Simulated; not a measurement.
**Ti3Hg: one candidate structure**

Aim: relax Ti3Hg from this start, structure reported for this formula (Pm-3n, No. 223), and see where it ends.

Computed with an electronic-structure code (DFT r2SCAN, scalar-relativistic, plane waves, PAW, unless a step's input says otherwise).

## Step 1: The starting structure

The structure is cubic, space group Pm-3n (No. 223). The conventional cell has a = 5.187 Å, b = 5.187 Å, c = 5.187 Å, α = 90.00°, β = 90.00°, γ = 90.00°. Ti (site symmetry -4m2) has 2 Ti at 2.59 Å and 4 Hg at 2.90 Å as nearest neighbours. Hg (site symmetry m-3) has 12 Ti at 2.90 Å as nearest neighbours.

As a file:

```xyz
8
Lattice="5.1870 0.0000 0.0000 0.0000 5.1870 0.0000 0.0000 0.0000 5.1870" Properties=species:S:1:pos:R:3 pbc="T T T"
Ti    1.2968    0.0000    2.5935
Ti    2.5935    3.8902    0.0000
Ti    3.8902    0.0000    2.5935
Ti    2.5935    1.2968    0.0000
Ti    0.0000    2.5935    3.8902
Ti    0.0000    2.5935    1.2968
Hg    0.0000    0.0000    0.0000
Hg    2.5935    2.5935    2.5935
```

## Step 2: Probe: one point at the start

input.yaml reads:

```yaml
crystal:
  lattice:
    - [5.187, 0.0, 0.0]
    - [0.0, 5.187, 0.0]
    - [0.0, 0.0, 5.187]
  atoms:
    - { symbol: Ti, position: [0.25, 0.0, 0.5] }
    - { symbol: Ti, position: [0.5, 0.75, 0.0] }
    - { symbol: Ti, position: [0.75, 0.0, 0.5] }
    - { symbol: Ti, position: [0.5, 0.25, 0.0] }
    - { symbol: Ti, position: [0.0, 0.5, 0.75] }
    - { symbol: Ti, position: [0.0, 0.5, 0.25] }
    - { symbol: Hg, position: [0.0, 0.0, 0.0] }
    - { symbol: Hg, position: [0.5, 0.5, 0.5] }
basis:
  ecutwfc: 500
kpoints:
  mp_grid: { grid: [4, 4, 4] }
hamiltonian:
  xc: r2scan
scf:
  occupations: { method: gaussian, width: 0.1 }
  lower_state_search: "off"
output:
  forces: true
  stress: true
  eigenvalues: true
```

Started as:

```console
$ dft run input.yaml --threads 1 --pin off --max-ram 2560MiB --backend cpu --events-out ev --progress --plain --runs-dir out
```

Standard output, cut to the lines that bear on the results:

```text
Warning: RAYON_NUM_THREADS=1 ignored (pool sized by the plan → 1); use --threads N
[...]
Pseudopotentials: kind: paw
Pseudopotential: Ti, paw, valence charge 12, recommended cutoff 500 eV (meta_gga), Ti.paw
Pseudopotential: Hg, paw, valence charge 20, recommended cutoff 500 eV (meta_gga), Hg.paw
Functional definition: r2SCAN
[...]
Crystal: 8 atoms, lattice volume = 139.556 Å³
Basis set: ecut = 500 eV, 3575 PW (Γ), exchange–correlation on 160×160×160 points (64 copies of the dense FFT grid, shifted against one another)
Bands: 68, of which v1, the nominal top of the filled ones, is band 56 counted from 1 (55 counted from 0)
Symmetry: 48 space group operations
Space group: Pm-3n (ITA 223), of the structure as read, at distance tolerance 5.2e-5 Å
k-points: 10 of 64
[...]
SCF iter   1: F=-42682.846587 eV  HF=-42682.976218 eV  |F-HF|=1.30e-1  |Δ(HF+E_count)|=         —  Δρ=1.58e-2  dr2=3.75e-1  dr2_τ=9.21e-2  ethr=1.77e-3  ⟨swp⟩=4.5  Hψ=2216  notcnv=0
[...]
SCF iter   8: F=-42683.099625 eV  HF=-42683.099625 eV  |F-HF|=2.26e-9  |Δ(HF+E_count)|=   8.99e-8  Δρ=3.17e-6  dr2=1.43e-8  dr2_τ=6.58e-10  ethr=8.93e-11  ⟨swp⟩=8.5  Hψ=2421  notcnv=0
[...]
SCF converged after 8 iterations
Free energy (F): -42683.099625 eV
[...]
E sigma→0 (E₀):  -42683.088668 eV
Entropy (-TS):   -0.021913 eV (-2.739 meV/atom)
Fermi energy:    15.260906 eV
[...]
--- Forces (eV/Å), atoms counted from 1 ---
  atom   1  Ti     0.00000000    -0.00000000     0.00000000
  atom   2  Ti     0.00000000    -0.00000000     0.00000000
  atom   3  Ti     0.00000000     0.00000000     0.00000000
  atom   4  Ti    -0.00000000     0.00000000     0.00000000
  atom   5  Ti     0.00000000     0.00000000     0.00000000
  atom   6  Ti     0.00000000     0.00000000    -0.00000000
  atom   7  Hg     0.00000000     0.00000000     0.00000000
  atom   8  Hg     0.00000000    -0.00000000     0.00000000
[...]
--- Stress (GPa, compression-positive) ---
       -1.440505      -0.000000       0.000000
        0.000000      -1.440505       0.000000
        0.000000       0.000000      -1.440505
  P = ⅓ Tr σ = -1.4405 GPa (-14.405 kbar)
--- Band table (eV; the first three rows and the last of 10) ---
[...]
```

Run time: 18 s. Hardware: 1 thread of Arm Neoverse V1, shared host; peak memory 0.7 GiB.

Read-out: pressure -1.4 GPa, largest force 0.00 eV/Å, gap on this mesh none (metal). The gap decides the next run's mesh: 8×8×8 points.

[end of part 1 of 2]
